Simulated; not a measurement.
# C5H11Cl2In: a spread of methods and bases, part 2 of 2

Gaussian basis; the settings change from run to run. The steps go on from the part before.

**6. SPW92/def2-mTZVP**

Options: charge -1, multiplicity 2.

in.yaml

```yaml
crystal:
  periodic: [false, false, false]
  atoms:
    - {symbol: C, position_ang: [0.203780, 1.362143, -1.442158]}
    - {symbol: C, position_ang: [0.045863, 0.197673, -0.460845]}
    - {symbol: C, position_ang: [1.223291, -0.758742, -0.623262]}
    - {symbol: C, position_ang: [-1.258912, -0.535128, -0.757643]}
    - {symbol: C, position_ang: [0.021241, 0.777003, 0.952246]}
    - {symbol: In, position_ang: [-0.206383, -0.645582, 2.540678]}
    - {symbol: Cl, position_ang: [-0.331515, -0.008980, 4.778882]}
    - {symbol: Cl, position_ang: [-0.366133, -2.964753, 2.363987]}
    - {symbol: H, position_ang: [-0.626879, 2.067191, -1.353131]}
    - {symbol: H, position_ang: [0.227038, 0.997829, -2.472768]}
    - {symbol: H, position_ang: [1.132161, 1.908997, -1.257615]}
    - {symbol: H, position_ang: [1.284870, -1.126231, -1.650612]}
    - {symbol: H, position_ang: [1.123284, -1.633107, 0.027877]}
    - {symbol: H, position_ang: [2.169323, -0.261839, -0.389882]}
    - {symbol: H, position_ang: [-2.121066, 0.123776, -0.619931]}
    - {symbol: H, position_ang: [-1.385073, -1.408568, -0.109531]}
    - {symbol: H, position_ang: [-1.275989, -0.894319, -1.789627]}
    - {symbol: H, position_ang: [-0.803289, 1.484446, 1.082449]}
    - {symbol: H, position_ang: [0.944377, 1.318192, 1.180906]}
basis:
  gaussian: {orbitals: def2-mTZVP}
total_charge: -1
magnetization: {spin_polarized: true, initial_magnetization: 1}
hamiltonian: {xc: {name: SPW92}}
output: {forces: true}
```

Launch:

```sh
$ dft run in.yaml --threads 4 --pin off --events-out ev --progress --plain --max-ram 46080MiB --backend cpu
```

What it wrote:

```text
Functional definition: SPW92
  name "SPW92"
  cite "Dirac, Proc. Camb. Phil. Soc. 26, 376 (1930) doi:10.1017/S0305004100016108"
  cite "Slater, Phys. Rev. 81, 385 (1951) doi:10.1103/PhysRev.81.385"
  cite "Perdew & Wang, Phys. Rev. B 45, 13244 (1992) doi:10.1103/PhysRevB.45.13244"
  exchange = slater_x
  correlation = pw_c
2226 factors; their error is unknown
mean field evaluation 1: about -35428.3858 eV, gradient 6.6e1 eV
mean field evaluation 2: about -35357.9703 eV, gradient 1.3e2 eV
mean field evaluation 4: about -35448.0245 eV, gradient 1.4e1 eV
mean field evaluation 8: about -35449.0180 eV, gradient 6.2e-1 eV
mean field evaluation 16: about -35448.9255 eV, gradient 1.2e-2 eV
mean field evaluation 32: about -35448.5612 eV, gradient 4.9e0 eV
mean field -35448.92554227 eV, -1302.7239855338 hartree, gradient 9.5e-6 eV, S^2 0.750748; 4 other end points of the search recorded, 0 dependent functions left out
the calculation of the forces begins
reference -35448.92560512 eV, -1302.7239878433 hartree; 49, 48 occupied and 159, 160 virtual orbitals, 2226 factors
Total energy: -35448.92560512 eV, -1302.7239878433 hartree
Atom 0 at     0.203780     1.362143    -1.442158 Å, force    -0.065981    -0.565237     0.292604 eV/Å
Atom 1 at     0.045863     0.197673    -0.460845 Å, force     0.025305     0.424424     0.225987 eV/Å
Atom 2 at     1.223291    -0.758742    -0.623262 Å, force    -0.486862     0.314217     0.022872 eV/Å
Atom 3 at    -1.258912    -0.535128    -0.757643 Å, force     0.527958     0.219908     0.076356 eV/Å
Atom 4 at     0.021241     0.777003     0.952246 Å, force     0.079339     0.143538    -1.200914 eV/Å
Atom 5 at    -0.206383    -0.645582     2.540678 Å, force     0.079147     0.479221    -0.450157 eV/Å
Atom 6 at    -0.331515    -0.008980     4.778882 Å, force    -0.092994     0.692692     1.863598 eV/Å
Atom 7 at    -0.366133    -2.964753     2.363987 Å, force    -0.138773    -2.183928    -0.345683 eV/Å
Atom 8 at    -0.626879     2.067191    -1.353131 Å, force    -0.274035     0.202924     0.099408 eV/Å
Atom 9 at     0.227038     0.997829    -2.472768 Å, force     0.013926    -0.207500    -0.610815 eV/Å
Atom 10 at     1.132161     1.908997    -1.257615 Å, force     0.294060     0.152349     0.131494 eV/Å
Atom 11 at     1.284870    -1.126231    -1.650612 Å, force    -0.009628    -0.117874    -0.465352 eV/Å
Atom 12 at     1.123284    -1.633107     0.027877 Å, force    -0.063672    -0.221742     0.289082 eV/Å
Atom 13 at     2.169323    -0.261839    -0.389882 Å, force     0.279623     0.198193     0.132237 eV/Å
Atom 14 at    -2.121066     0.123776    -0.619931 Å, force    -0.251712     0.243629     0.105732 eV/Å
Atom 15 at    -1.385073    -1.408568    -0.109531 Å, force    -0.009646    -0.222823     0.290097 eV/Å
Atom 16 at    -1.275989    -0.894319    -1.789627 Å, force     0.039784    -0.119846    -0.465154 eV/Å
Atom 17 at    -0.803289     1.484446     1.082449 Å, force    -0.387292     0.323581    -0.020382 eV/Å
Atom 18 at     0.944377     1.318192     1.180906 Å, force     0.441452     0.244274     0.028988 eV/Å
Dipole moment:     0.091143     0.407759    -0.916780 e Å
```

Run time: 13 s. Hardware: 4 threads of AMD EPYC 7R13, shared host; peak memory 0.95 GiB.

Largest force 2.215 eV/Å, ⟨S²⟩ 0.751.

**7. SPW92/x2c-TZVPPall**

Options: multiplicity 3, restricted open-shell orbitals, atoms shaken by 0.15 Å, a point charge of -1.00 e beside it, high accuracy.

in.yaml

```yaml
crystal:
  periodic: [false, false, false]
  atoms:
    - {symbol: C, position_ang: [0.144238, 1.243034, -1.683938]}
    - {symbol: C, position_ang: [0.011662, 0.090967, -0.552438]}
    - {symbol: C, position_ang: [1.375199, -0.698171, -0.500804]}
    - {symbol: C, position_ang: [-1.369518, -0.329252, -0.744687]}
    - {symbol: C, position_ang: [0.293669, 0.726344, 0.722836]}
    - {symbol: In, position_ang: [-0.317767, -0.593619, 2.346286]}
    - {symbol: Cl, position_ang: [-0.412376, 0.340649, 4.567270]}
    - {symbol: Cl, position_ang: [-0.563941, -2.913955, 2.168243]}
    - {symbol: H, position_ang: [-0.177049, 2.320724, -1.231311]}
    - {symbol: H, position_ang: [0.197440, 0.821805, -2.391849]}
    - {symbol: H, position_ang: [1.114682, 1.799444, -1.498891]}
    - {symbol: H, position_ang: [1.194323, -1.181029, -1.573002]}
    - {symbol: H, position_ang: [1.315130, -1.318860, 0.340250]}
    - {symbol: H, position_ang: [2.009353, -0.384289, -0.226200]}
    - {symbol: H, position_ang: [-2.210790, 0.185020, -0.576658]}
    - {symbol: H, position_ang: [-1.541974, -1.239745, 0.235092]}
    - {symbol: H, position_ang: [-1.338805, -1.060778, -1.580905]}
    - {symbol: H, position_ang: [-0.656414, 1.608903, 1.183895]}
    - {symbol: H, position_ang: [1.016118, 1.412740, 1.439793]}
basis:
  gaussian: {orbitals: x2c-TZVPPall, point_charges: [{charge: -1.00, position_ang: [4.686, -0.404, 0.383]}]}
magnetization: {spin_polarized: false, initial_magnetization: 2}
hamiltonian: {xc: {name: SPW92}}
accuracy: high
output: {forces: true}
```

Launch:

```sh
$ dft run in.yaml --threads 4 --pin off --events-out ev --progress --plain --max-ram 46080MiB --backend cuda --devices 0, --max-vram 37GiB
```

What it wrote:

```text
Functional definition: SPW92
  name "SPW92"
  cite "Dirac, Proc. Camb. Phil. Soc. 26, 376 (1930) doi:10.1017/S0305004100016108"
  cite "Slater, Phys. Rev. 81, 385 (1951) doi:10.1103/PhysRev.81.385"
  cite "Perdew & Wang, Phys. Rev. B 45, 13244 (1992) doi:10.1103/PhysRevB.45.13244"
  exchange = slater_x
  correlation = pw_c
8067 factors; integrals over basis functions are off by at most 2.2e-7 eV
mean field evaluation 1: about -190177.8966 eV, gradient 1.3e2 eV
mean field evaluation 2: about -190177.8939 eV, gradient 1.3e2 eV
mean field evaluation 4: about -190191.0151 eV, gradient 8.9e1 eV
mean field evaluation 8: about -190220.0840 eV, gradient 9.6e0 eV
mean field evaluation 16: about -190220.4062 eV, gradient 7.5e-2 eV
mean field evaluation 32: about -190220.4062 eV, gradient 9.7e-7 eV
mean field evaluation 64: about -190220.2175 eV, gradient 1.6e0 eV
mean field evaluation 96: about -190220.0169 eV, gradient 4.0e0 eV
mean field evaluation 128: about -190176.0786 eV, gradient 1.2e2 eV
mean field evaluation 160: about -190220.3159 eV, gradient 4.4e0 eV
mean field -190220.40623630 eV, -6990.4709931616 hartree, gradient 9.7e-8 eV, S^2 2.000000; 10 other end points of the search recorded, 0 dependent functions left out
the calculation of the forces begins
reference -190220.40624119 eV, -6990.4709933416 hartree; 63, 61 occupied and 390, 392 virtual orbitals, 8067 factors
Total energy: -190220.40624119 eV, -6990.4709933416 hartree
Relativity: scalar
Atom 0 at     0.144238     1.243034    -1.683938 Å, force     1.256019    12.579169    20.841335 eV/Å
Atom 1 at     0.011662     0.090967    -0.552438 Å, force     3.321704     5.163053     1.355540 eV/Å
Atom 2 at     1.375199    -0.698171    -0.500804 Å, force   -29.456698   -15.086158   -14.773899 eV/Å
Atom 3 at    -1.369518    -0.329252    -0.744687 Å, force     3.116520    -8.117855     2.164573 eV/Å
Atom 4 at     0.293669     0.726344     0.722836 Å, force    -2.355042     6.469051     3.324769 eV/Å
Atom 5 at    -0.317767    -0.593619     2.346286 Å, force    -1.514298    -0.047446     1.530798 eV/Å
Atom 6 at    -0.412376     0.340649     4.567270 Å, force     0.296327     0.390394     0.395027 eV/Å
Atom 7 at    -0.563941    -2.913955     2.168243 Å, force     0.154000    -1.343374    -0.358471 eV/Å
Atom 8 at    -0.177049     2.320724    -1.231311 Å, force    -1.591933    -2.476638    -1.853424 eV/Å
Atom 9 at     0.197440     0.821805    -2.391849 Å, force     0.212631    -9.265660   -18.334333 eV/Å
Atom 10 at     1.114682     1.799444    -1.498891 Å, force     0.660629    -1.576797    -0.472627 eV/Å
Atom 11 at     1.194323    -1.181029    -1.573002 Å, force     1.890151     0.005856     2.110747 eV/Å
Atom 12 at     1.315130    -1.318860     0.340250 Å, force    -0.864582    -2.826143     0.905607 eV/Å
Atom 13 at     2.009353    -0.384289    -0.226200 Å, force    27.378001    15.317076     9.398682 eV/Å
Atom 14 at    -2.210790     0.185020    -0.576658 Å, force    -2.870340     2.937857     0.185844 eV/Å
Atom 15 at    -1.541974    -1.239745     0.235092 Å, force     0.282998     1.925280    -2.231948 eV/Å
Atom 16 at    -1.338805    -1.060778    -1.580905 Å, force    -0.683468     0.528300    -0.207883 eV/Å
Atom 17 at    -0.656414     1.608903     1.183895 Å, force     1.137558    -2.519848    -1.112954 eV/Å
Atom 18 at     1.016118     1.412740     1.439793 Å, force     0.050116    -2.095217    -2.812928 eV/Å
Dipole moment:     0.932578     0.562169    -1.353942 e Å
```

It took 35 s on 1 × H100 (card shared with other runs) with 4 threads of AMD EPYC 7R13, shared host; peak host memory 2 GiB.

Largest force 36.243 eV/Å, dipole 8.35 D.

**8. wB97/def2-TZVPP**

This run has atoms shaken by 0.03 Å.

in.yaml

```yaml
crystal:
  periodic: [false, false, false]
  atoms:
    - {symbol: C, position_ang: [0.208814, 1.366292, -1.458577]}
    - {symbol: C, position_ang: [0.065260, 0.162899, -0.452243]}
    - {symbol: C, position_ang: [1.251350, -0.762625, -0.668551]}
    - {symbol: C, position_ang: [-1.234112, -0.521636, -0.712054]}
    - {symbol: C, position_ang: [0.017264, 0.777094, 0.946041]}
    - {symbol: In, position_ang: [-0.199438, -0.621296, 2.556621]}
    - {symbol: Cl, position_ang: [-0.279734, -0.003758, 4.790620]}
    - {symbol: Cl, position_ang: [-0.352107, -2.927531, 2.343624]}
    - {symbol: H, position_ang: [-0.660995, 2.002800, -1.365695]}
    - {symbol: H, position_ang: [0.233615, 1.063599, -2.434427]}
    - {symbol: H, position_ang: [1.138400, 1.971785, -1.208416]}
    - {symbol: H, position_ang: [1.242705, -1.178706, -1.712539]}
    - {symbol: H, position_ang: [1.161749, -1.628248, 0.051844]}
    - {symbol: H, position_ang: [2.195376, -0.202014, -0.384424]}
    - {symbol: H, position_ang: [-2.097517, 0.104071, -0.697616]}
    - {symbol: H, position_ang: [-1.341517, -1.404035, -0.128838]}
    - {symbol: H, position_ang: [-1.273860, -0.906404, -1.741075]}
    - {symbol: H, position_ang: [-0.841829, 1.425836, 1.100484]}
    - {symbol: H, position_ang: [0.941325, 1.308067, 1.163653]}
basis:
  gaussian: {orbitals: def2-TZVPP}
hamiltonian: {xc: {name: wB97}}
```

Launched as before.

What it wrote:

```text
Functional definition: wB97
  name "wB97"
  cite "Chai & Head-Gordon, J. Chem. Phys. 128, 084106 (2008) doi:10.1063/1.2834918"
  cite "Becke, J. Chem. Phys. 107, 8554 (1997) doi:10.1063/1.475007"
  parameter omega = 0.4/bohr
  parameter cx1 = 1.13116
  parameter cx2 = -2.74915
  parameter cx3 = 12.0900
  parameter cx4 = -5.71642
  parameter css1 = -2.55352
  parameter css2 = 11.8926
  parameter css3 = -26.9452
  parameter css4 = 17.0927
  parameter cos1 = 3.99051
  parameter cos2 = -17.0066
  parameter cos3 = 1.07292
  parameter cos4 = 8.88211
  # The coefficients of nought are those of the uniform gas.
  exchange = spin_sum(e_x_unif_sr(omega)*poly(b97_u_x, 1, cx1, cx2, cx3, cx4)) + exact_x_lr(omega)
  correlation = spin_sum(e_c_pw_same_spin*poly(b97_u_same, 1, css1, css2, css3, css4))
      + integral(e_c_pw_opposite_spin*poly(b97_u_opposite, 1, cos1, cos2, cos3, cos4))
2525 factors; their error is unknown
760 factors; integrals over basis functions are off by at most 3.7e-5 eV
mean field evaluation 1: about -35582.4948 eV, gradient 5.4e1 eV
mean field evaluation 2: about -35585.8506 eV, gradient 4.2e1 eV
mean field evaluation 4: about -35589.7293 eV, gradient 2.1e0 eV
mean field evaluation 8: about -35589.7368 eV, gradient 1.4e-1 eV
mean field evaluation 16: about -35589.6697 eV, gradient 5.7e-4 eV
mean field -35589.66972431 eV, -1307.8962388238 hartree, gradient 2.7e-5 eV, S^2 0.000000; 0 other end points of the search recorded, 0 dependent functions left out
reference -35589.66970763 eV, -1307.8962382108 hartree; 48, 48 occupied and 395, 395 virtual orbitals, 2525 factors
Total energy: -35589.66970763 eV, -1307.8962382108 hartree
```

Run time: 3.8 s. Hardware: 1 × H100 (card shared with other runs) with 4 threads of AMD EPYC 7R13, shared host; peak host memory 1.1 GiB.

**9. B3LYP/STO-3G**

Set apart from the defaults: charge -1, multiplicity 2, D3(BJ) with three-body dispersion, the search for lower states set to full.

in.yaml

```yaml
crystal:
  periodic: [false, false, false]
  atoms:
    - {symbol: C, position_ang: [0.203780, 1.362143, -1.442158]}
    - {symbol: C, position_ang: [0.045863, 0.197673, -0.460845]}
    - {symbol: C, position_ang: [1.223291, -0.758742, -0.623262]}
    - {symbol: C, position_ang: [-1.258912, -0.535128, -0.757643]}
    - {symbol: C, position_ang: [0.021241, 0.777003, 0.952246]}
    - {symbol: In, position_ang: [-0.206383, -0.645582, 2.540678]}
    - {symbol: Cl, position_ang: [-0.331515, -0.008980, 4.778882]}
    - {symbol: Cl, position_ang: [-0.366133, -2.964753, 2.363987]}
    - {symbol: H, position_ang: [-0.626879, 2.067191, -1.353131]}
    - {symbol: H, position_ang: [0.227038, 0.997829, -2.472768]}
    - {symbol: H, position_ang: [1.132161, 1.908997, -1.257615]}
    - {symbol: H, position_ang: [1.284870, -1.126231, -1.650612]}
    - {symbol: H, position_ang: [1.123284, -1.633107, 0.027877]}
    - {symbol: H, position_ang: [2.169323, -0.261839, -0.389882]}
    - {symbol: H, position_ang: [-2.121066, 0.123776, -0.619931]}
    - {symbol: H, position_ang: [-1.385073, -1.408568, -0.109531]}
    - {symbol: H, position_ang: [-1.275989, -0.894319, -1.789627]}
    - {symbol: H, position_ang: [-0.803289, 1.484446, 1.082449]}
    - {symbol: H, position_ang: [0.944377, 1.318192, 1.180906]}
basis:
  gaussian: {orbitals: STO-3G}
total_charge: -1
magnetization: {spin_polarized: true, initial_magnetization: 1}
hamiltonian: {xc: {name: B3LYP}, dispersion: d3bjatm}
scf: {lower_state_search: full}
output: {forces: true}
```

Launch:

```sh
$ dft run in.yaml --threads 4 --pin off --events-out ev --progress --plain --max-ram 46080MiB --backend cpu
```

What it wrote:

```text
Functional definition: B3LYP
  name "B3LYP"
  cite "Stephens, Devlin, Chabalowski & Frisch, J. Phys. Chem. 98, 11623 (1994) doi:10.1021/j100096a001"
  cite "Becke, Phys. Rev. A 38, 3098 (1988) doi:10.1103/PhysRevA.38.3098"
  cite "Lee, Yang & Parr, Phys. Rev. B 37, 785 (1988) doi:10.1103/PhysRevB.37.785"
  cite "Vosko, Wilk & Nusair, Can. J. Phys. 58, 1200 (1980) doi:10.1139/p80-159"
  parameter a0 = 0.2
  parameter ax = 0.72
  parameter ac = 0.81
  exchange = (1 - a0 - ax)*slater_x + ax*b88_x + a0*exact_x
  correlation = (1 - ac)*vwn_rpa_c + ac*lyp_c
1084 factors; integrals over basis functions are off by at most 7.4e-5 eV
mean field evaluation 1: about -184765.8401 eV, gradient 1.5e1 eV
mean field evaluation 2: about -184765.7910 eV, gradient 1.5e1 eV
mean field evaluation 4: about -184767.7468 eV, gradient 1.2e0 eV
mean field evaluation 8: about -184767.7568 eV, gradient 3.8e-2 eV
mean field evaluation 16: about -184724.2262 eV, gradient 9.1e1 eV
mean field evaluation 32: about -184767.6015 eV, gradient 4.7e0 eV
mean field -184767.75685842 eV, -6790.0898244633 hartree, gradient 4.9e-5 eV, S^2 0.755587; 2 other end points of the search recorded, 0 dependent functions left out
the calculation of the forces begins
reference -184767.75712036 eV, -6790.0898340893 hartree; 63, 62 occupied and 18, 19 virtual orbitals, 1084 factors
Total energy: -184768.76092519 eV, -6790.1267232363 hartree
Atom 0 at     0.203780     1.362143    -1.442158 Å, force     0.107140     0.553052    -1.021783 eV/Å
Atom 1 at     0.045863     0.197673    -0.460845 Å, force     0.017891     0.583536     0.500021 eV/Å
Atom 2 at     1.223291    -0.758742    -0.623262 Å, force     0.820011    -0.770793    -0.357411 eV/Å
Atom 3 at    -1.258912    -0.535128    -0.757643 Å, force    -0.903060    -0.626642    -0.461816 eV/Å
Atom 4 at     0.021241     0.777003     0.952246 Å, force    -0.316647    -1.331684     3.446939 eV/Å
Atom 5 at    -0.206383    -0.645582     2.540678 Å, force     0.132376     0.676757    -0.932907 eV/Å
Atom 6 at    -0.331515    -0.008980     4.778882 Å, force    -0.012661    -0.006943     0.101255 eV/Å
Atom 7 at    -0.366133    -2.964753     2.363987 Å, force     0.000504    -0.000279    -0.037664 eV/Å
Atom 8 at    -0.626879     2.067191    -1.353131 Å, force    -0.233479     0.161550     0.070185 eV/Å
Atom 9 at     0.227038     0.997829    -2.472768 Å, force     0.020502    -0.019437    -0.408611 eV/Å
Atom 10 at     1.132161     1.908997    -1.257615 Å, force     0.249934     0.119324     0.096934 eV/Å
Atom 11 at     1.284870    -1.126231    -1.650612 Å, force     0.035440    -0.091151    -0.396585 eV/Å
Atom 12 at     1.123284    -1.633107     0.027877 Å, force    -0.096559    -0.087314     0.309764 eV/Å
Atom 13 at     2.169323    -0.261839    -0.389882 Å, force     0.192166     0.141729     0.116817 eV/Å
Atom 14 at    -2.121066     0.123776    -0.619931 Å, force    -0.173244     0.173119     0.099403 eV/Å
Atom 15 at    -1.385073    -1.408568    -0.109531 Å, force     0.044387    -0.088544     0.319990 eV/Å
Atom 16 at    -1.275989    -0.894319    -1.789627 Å, force    -0.005762    -0.081833    -0.403850 eV/Å
Atom 17 at    -0.803289     1.484446     1.082449 Å, force    -0.074245     0.360360    -0.523934 eV/Å
Atom 18 at     0.944377     1.318192     1.180906 Å, force     0.195307     0.335192    -0.516747 eV/Å
Dipole moment:     0.117265     0.519187    -1.171502 e Å
```

It took 6.5 s on 4 threads of AMD EPYC 7R13, shared host; peak memory 0.95 GiB.

Largest force 3.709 eV/Å, ⟨S²⟩ 0.756.

**10. All runs side by side**

```csv
level,charge,multiplicity,geometry,functions,energy (eV),time
wPBEh/def2-TZVP,1,2,scaled,345,-35565.973,12 s
CAM-B3LYP/def2-mTZVP,0,1,relaxed,208,-35585.898,7.5 s
B2PLYP/x2c-TZVPPall,0,1,relaxed,453,-190498.444,8 s
wB97M-V/def2-SVPD,0,1,shaken,274,-35568.186,9 s
SPW92/def2-mTZVP,-1,2,relaxed,208,-35448.926,13 s
SPW92/x2c-TZVPPall,0,3,"shaken, point charge",453,-190220.406,35 s
wB97/def2-TZVPP,0,1,shaken,443,-35589.670,3.8 s
B3LYP/STO-3G,-1,2,relaxed,81,-184768.761,6.5 s
```

**11. Results**

What follows sums up all 2 parts.

| quantity | value |
| --- | --- |
| runs | 8 |
| quickest | wB97/def2-TZVPP, 3.8 s |
| slowest | SPW92/x2c-TZVPPall, 35 s |
| spread of total energies, same state and geometry | 154912.5 eV |

**Reading.** SPW92/x2c-TZVPPall took 9 times as long as wB97/def2-TZVPP. The jobs differ in tasks and options as well as level. The totals spread over 154913 eV; they can't be compared across methods or bases. Some of these runs are scalar-relativistic and others not, which shifts the totals of all-electron atoms past neon by several eV an atom and more; core potentials, where a basis has them, take the core out of the total altogether. At the PBE0-D4/def2-TZVP geometry and in the same state, the sound runs without point charges leave forces up to 0.25 eV/Å (CAM-B3LYP/def2-mTZVP), against 6.8 eV/Å where the atoms were moved.
